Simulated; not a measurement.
# WSeS: the cost of one run

Method: DFT PBE+D3(BJ), scalar-relativistic, plane waves, PAW.

### Step 1. Starting point

It takes space group P-3m1 (No. 164, trigonal). The conventional cell has a = 3.248 Å, b = 3.248 Å, c = 26.940 Å, α = 90.00°, β = 90.00°, γ = 120.00°. Around Se (site symmetry 3m) lie 3 W at 2.53 Å. W (site symmetry 3m) has 3 S at 2.42 Å and 3 Se at 2.53 Å as nearest neighbours. S (site symmetry 3m) has 3 W at 2.42 Å as nearest neighbours.

As a file:

```
Se W S
1.0
     3.24811    0.00000    0.00000
    -1.62406    2.81295    0.00000
     0.00000    0.00000   26.93999
Se W S
2 2 2
Cartesian
  1.6241 0.9376 8.5000
  0.0000 1.8753 18.4400
  0.0000 1.8753 10.1975
  1.6241 0.9376 16.7425
  1.6241 0.9376 11.7236
  0.0000 1.8753 15.2164
```

Two layers cut from the bulk, bulk lattice in the plane.

### Step 2. Relaxing the atoms

Input file input.yaml:

```yaml
crystal:
  lattice:
    - [3.24811303, 0.0, 0.0]
    - [-1.62405652, 2.8129484, 0.0]
    - [0.0, 0.0, 26.9399934453]
  atoms:
    - { symbol: Se, position: [0.66666667, 0.33333334, 0.3155160382] }
    - { symbol: W, position: [0.33333333, 0.66666666, 0.3785247103] }
    - { symbol: S, position: [0.66666667, 0.33333334, 0.4351730707] }
    - { symbol: S, position: [0.33333333, 0.66666666, 0.5648269293] }
    - { symbol: W, position: [0.66666667, 0.33333334, 0.6214752897] }
    - { symbol: Se, position: [0.33333333, 0.66666666, 0.6844839618] }
basis:
  ecutwfc: 420
  fft_grid_basis: typed
kpoints:
  mp_grid: { grid: [9, 9, 1] }
hamiltonian:
  xc: pbe
  dispersion: d3bj
scf:
  occupations: { method: gaussian, width: 0.05 }
output:
  forces: true
  eigenvalues: true
efield:
  axis: 3
  dipole_correction: true
  ramp_width: 0.04
relax:
  adjacent_minimum: "off"
  f_tol: 0.04
  max_steps: 40
```

The run is started by

```
dft run input.yaml --threads 1 --pin off --max-ram 2211MiB --backend cpu --events-out ev --progress --plain --runs-dir out
```

**Question.** How long does this run take on 1 thread of Intel Xeon Platinum 8259CL at 2.50GHz (Skylake/Cascade Lake), shared host, and how much memory does it need?

About 58 s, with a peak of 0.6 GiB.
